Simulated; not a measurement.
# ZrC: stress in a strained cell, part 2 of 2

ZrC is deformed so: equal xx and yy strain of +3 %. What stress and forces result, by LAPW, PAW and all-electron datasets made for the crystal?

DFT PBE; a database cell (COD). «Crystal datasets» are all-electron PAW datasets made for this crystal.

## (5) All-electron PAW on datasets made for the crystal

Input file input.yaml:

```yaml
crystal:
  lattice:
    - [0.0, 2.4207163, 2.35021]
    - [2.4207163, 0.0, 2.35021]
    - [2.4207163, 2.4207163, 0.0]
  atoms:
    - { symbol: Zr, position: [0.5, 0.5, 0.5] }
    - { symbol: C, position: [0.0, 0.0, 0.0] }
kpoints:
  mp_grid: { grid: [15, 15, 15] }
scf:
  occupations: { method: fermi_dirac, width: 0.05 }
hamiltonian:
  xc: pbe
  pseudopotentials: { kind: all_electron, datasets: crystal }
output:
  forces: true
  stress: true
  eigenvalues: true
  efg: { contact_densities: true }
```

Started as:

```sh
> dft run input.yaml --threads 1 --pin off --max-ram 3072MiB --backend cpu --events-out ev --progress --plain --runs-dir out
```

Log:

```text
hamiltonian.pseudopotentials.datasets: crystal makes datasets for this crystal and solves the spheres of its atoms anew in each pass: cutoff 280.0 eV, the density's 1120.0 eV; for an error of 0.50 meV an atom under PBE, 1.0 meV for the cell; an energy difference from a run of another recipe may be off by several times the error for the cell, under r2SCAN by more, where some 0.1 meV an atom stays at smaller errors; C in spheres of 1.048 Å, 4 of its electrons in bands; Zr in spheres of 1.296 Å, 12 of its electrons in bands
Zr: output.efg is read without spin–orbit coupling, which moves field gradients at and beside such atoms by some per cent and up to a factor of two; PAW files take it under magnetization.noncollinear and magnetization.spin_orbit
Engine: dft
Pseudopotentials: kind: all_electron
Pseudopotential: Zr, paw, valence charge 12, recommended cutoff 280 eV (normal), Koelling and Harmon's equation, gaussian nucleus
Pseudopotential: C, paw, valence charge 4, recommended cutoff 280 eV (normal), Koelling and Harmon's equation, gaussian nucleus
Functional definition: PBE
  parameter kappa = 0.804
  parameter beta = 0.06672455060314922
  exchange = pbe_x(kappa = kappa, mu = beta*pi^2/3)
  correlation = pbe_c(beta = beta)
Crystal: 2 atoms, lattice volume = 27.544 Å³
Basis set: ecut = 280 eV, 299 PW (Γ), exchange–correlation on 40×40×40 points (8 copies of the dense FFT grid, shifted against one another)
Bands: 12, of which v1, the nominal top of the filled ones, is band 8 counted from 1 (7 counted from 0)
Symmetry: 16 space group operations
Space group: I4/mmm (ITA 139), of the structure as read, at distance tolerance 3.0e-5 Å
k-points: 288 of 3375
Non-local potential: Zr, projectors of the file, l = 0: 2, l = 1: 2, l = 2: 2
Non-local potential: C, projectors of the file, l = 0: 1, l = 1: 2
PAW form: soft (Blöchl's): semilocal exchange-correlation on the pseudo side does not see the compensation charge
PAW one-centre angular grid: Zr, 590 points (default); XC on its mesh's 1873 points in the sphere
PAW one-centre angular grid: C, 110 points (default); XC on its mesh's 1985 points in the sphere
Initial density: superposition of atomic densities (neutral atoms: chi_scale 0, normalization atom)
Initial wavefunctions: pseudopotential atomic-orbital guess
Functional: x = pbe(κ = 0.804, μ = 0.2195149727645171), c = pbe(β = 0.06672455060314922)
iter 1 solved again at ethr=5.63e-2 eV; its pass at ethr=1.00e-1 eV (dr2=9.01e0 eV) is discarded
SCF iter   1: F=—  HF=-98967.394284 eV  |F-HF|=—  |Δ(HF+E_count)|=         —  Δρ=1.46e-1  dr2=8.95e0  ethr=5.63e-2  ⟨swp⟩=2.0  Hψ=17822  notcnv=0
preconditioner: auto → none  [metal: Δε(μ)=0.062 eV  Ē_g=18.058 eV  σ=0.050 eV  W_gap=0.30  n_scr=8 (ndim 8)  ℏωp=26.5 eV  f_vac=0.000  D(μ)=0.08/eV (n_scr^D=0)  sad-step TF]
iter 2 solved again at ethr=3.49e-3 eV; its pass at ethr=5.59e-2 eV (dr2=5.59e-1 eV) is discarded
SCF iter   2: F=—  HF=-98965.710286 eV  |F-HF|=—  |Δ(HF+E_count)|=    1.68e0  Δρ=3.63e-2  dr2=5.04e-1  ethr=3.49e-3  ⟨swp⟩=3.0  Hψ=14892  notcnv=0  defer=14
eigensolver tolerance schedule: the retry pair's looser diagonalisation over-reported the residual by 0.11 of it (diagonalisation noise at 0.12 of the residual, at the tolerance the schedule requests for it); recorded, not acted on — ethr = c·dr2/N_el stays at c = 1.0e-1
SCF iter   3: F=—  HF=-98965.631731 eV  |F-HF|=—  |Δ(HF+E_count)|=   7.86e-2  Δρ=2.40e-2  dr2=1.30e-1  ethr=3.15e-3  ⟨swp⟩=3.3  Hψ=9178  notcnv=0  defer=5
SCF iter   4: F=—  HF=-98965.631865 eV  |F-HF|=—  |Δ(HF+E_count)|=   1.34e-4  Δρ=8.41e-3  dr2=1.27e-2  ethr=8.12e-4  ⟨swp⟩=3.0  Hψ=7530  notcnv=0  defer=2
SCF iter   5: F=—  HF=-98965.630160 eV  |F-HF|=—  |Δ(HF+E_count)|=   1.70e-3  Δρ=2.58e-3  dr2=1.85e-3  ethr=7.95e-5  ⟨swp⟩=3.0  Hψ=9591  notcnv=0  defer=3
SCF iter   6: F=—  HF=-98965.630818 eV  |F-HF|=—  |Δ(HF+E_count)|=   6.57e-4  Δρ=5.46e-4  dr2=6.65e-5  ethr=1.15e-5  ⟨swp⟩=3.0  Hψ=6258  notcnv=0  defer=3
SCF iter   7: F=—  HF=-98965.630817 eV  |F-HF|=—  |Δ(HF+E_count)|=   1.00e-6  Δρ=9.58e-5  dr2=1.38e-6  ethr=4.16e-7  ⟨swp⟩=3.2  Hψ=9063  notcnv=0  defer=1
SCF iter   8: F=-98965.630817 eV  HF=-98965.630817 eV  |F-HF|=1.44e-8  |Δ(HF+E_count)|=   5.72e-7  Δρ=1.15e-5  dr2=3.49e-8  ethr=8.63e-9  ⟨swp⟩=3.1  Hψ=7281  notcnv=0
SCF 1 converged in 8 iterations: F = -98965.630820 eV  dr2 = 3.49e-8
  Residual-converged pass: ⟨swp⟩=4.8  Hψ=9443  notcnv=0  max |occ|·‖R‖ = 5.3e-6 eV (tolerance 5.3e-6 eV)  dr2=3.12e-8  dr2_onsite=6.54e-9  max |Δocc| = 4.3e-9
SCF converged after 8 iterations
Free energy (F): -98965.630820 eV
Harris-Foulkes:  -98965.630820 eV  (|F-HF|=1.44e-8)
Internal energy: -98965.628268 eV  (E = F + TS)
E sigma→0 (E₀):  -98965.629544 eV
Entropy (-TS):   -0.002552 eV (-1.276 meV/atom)
Past the cutoff: the bands carry plane waves up to 1.75 times it, of which those up to 1.5 times it add -0.000355 eV an atom, each by itself; the spheres take 0.000162 eV an atom off the energy for waves past 1.75 times it
By the cutoff:   a pressure is off by up to 0.006 GPa (1.2 times the spheres' own share and the shells' term, over an atom's volume, and 0.004 GPa: a bound that held against runs at twice the plane waves)
Past the cutoffs: a stress includes 0.0015 GPa for waves and charges beyond them, in addition to the slope of what the spheres take
In the spheres:  the bands' charges fall short by 6.1e-7 e at most (sound up to 1e-3)
Fermi energy:    15.453002 eV
--- Per-component energies (eV) ---
  The terms above E_closure are by the made datasets' own strengths, without shells solved beside the bands.
--- Forces (eV/Å), atoms counted from 1 ---
  atom   1  Zr     0.00000000     0.00000000     0.00000000
  atom   2  C     -0.00000000    -0.00000000     0.00000000
  max |Σ_I F_I| component: 1.18e-29 eV/Å
--- Stress (GPa, compression-positive) ---
      -13.156016       0.000000       0.000000
        0.000000     -13.156016       0.000000
        0.000000       0.000000      -4.697784
  P = ⅓ Tr σ = -10.3366 GPa (-103.366 kbar)
--- PAW observables at the nuclei: V_zz in 10²¹ V/m², potentials from the cell's mean, atoms counted from 1 ---
  atom   1  Zr V_zz =    -4.326286   η = 0.0000   by run symmetry: allowed
            electrostatic potential = -5928.416184 V   contact ρ = 490585.595298 e/Å³
  atom   2  C  V_zz =    -0.358793   η = 0.0000   by run symmetry: allowed
            electrostatic potential = -422.404046 V   contact ρ = 869.885979 e/Å³
--- Band table (eV; the first three rows and the last of 288) ---
  k-point 0: bands = ["-32.8752", "-10.6307", "-10.6307", "-10.6043", "4.3563", "16.3291", "16.3291", "16.4361", "16.4361", "16.4584"]
  k-point 1: bands = ["-32.8719", "-10.6567", "-10.6342", "-10.6121", "4.4483", "15.5899", "15.7387", "15.8704", "16.6791", "16.7942"]
  k-point 2: bands = ["-32.8625", "-10.7425", "-10.6443", "-10.6210", "4.7145", "14.6033", "14.9549", "15.0776", "16.9894", "17.0827"]
  k-point 287: bands = ["-32.7666", "-11.1937", "-10.8935", "-10.8769", "5.5996", "13.5054", "13.7159", "15.1862", "15.4631", "19.8659"]
```

Run time: 16 s. Hardware: 1 thread of Intel Xeon Platinum 8488C (Sapphire Rapids), shared host; peak memory 0.64 GiB.

Result: pressure -10.34 GPa; no gap; Vzz Zr1 -4.33 (η = 0.00), C2 -0.36 (η = 0.00) (10²¹ V/m²).

## (6) Stress and forces compared

Stress (GPa, compression positive):

```
          method      xx      yy     zz    yz    xz    xy
            LAPW  -13.16  -13.16  -4.70  0.00  0.00  0.00
             PAW  -13.21  -13.21  -4.76  0.00  0.00  0.00
crystal datasets  -13.16  -13.16  -4.70  0.00  0.00  0.00
```

```
          method  pressure (GPa)  Vzz Zr1 (10²¹ V/m²)  Vzz C2 (10²¹ V/m²)  SCF cycles, all passes
            LAPW          -10.34                    –                   –                      10
             PAW          -10.40                -4.33               -0.36                       6
crystal datasets          -10.34                -4.33               -0.36                       8
```

## (7) Results

What follows sums up all 2 parts.

| quantity | value |
| --- | --- |
| pressure | LAPW -10.34, PAW -10.40, crystal datasets -10.34 GPa |
| largest shear or deviatoric stress (LAPW) | 5.64 GPa |

What this shows: The largest part of the stress beyond the pressure is 5.64 GPa in size, in the zz component; the atoms are carried along and not relaxed. No run of the undeformed cell stands beside it, so the pressure holds what the given cell had before the change. PAW: stress within 0.06 GPa of LAPW. Crystal datasets: stress within 0.01 GPa of LAPW.
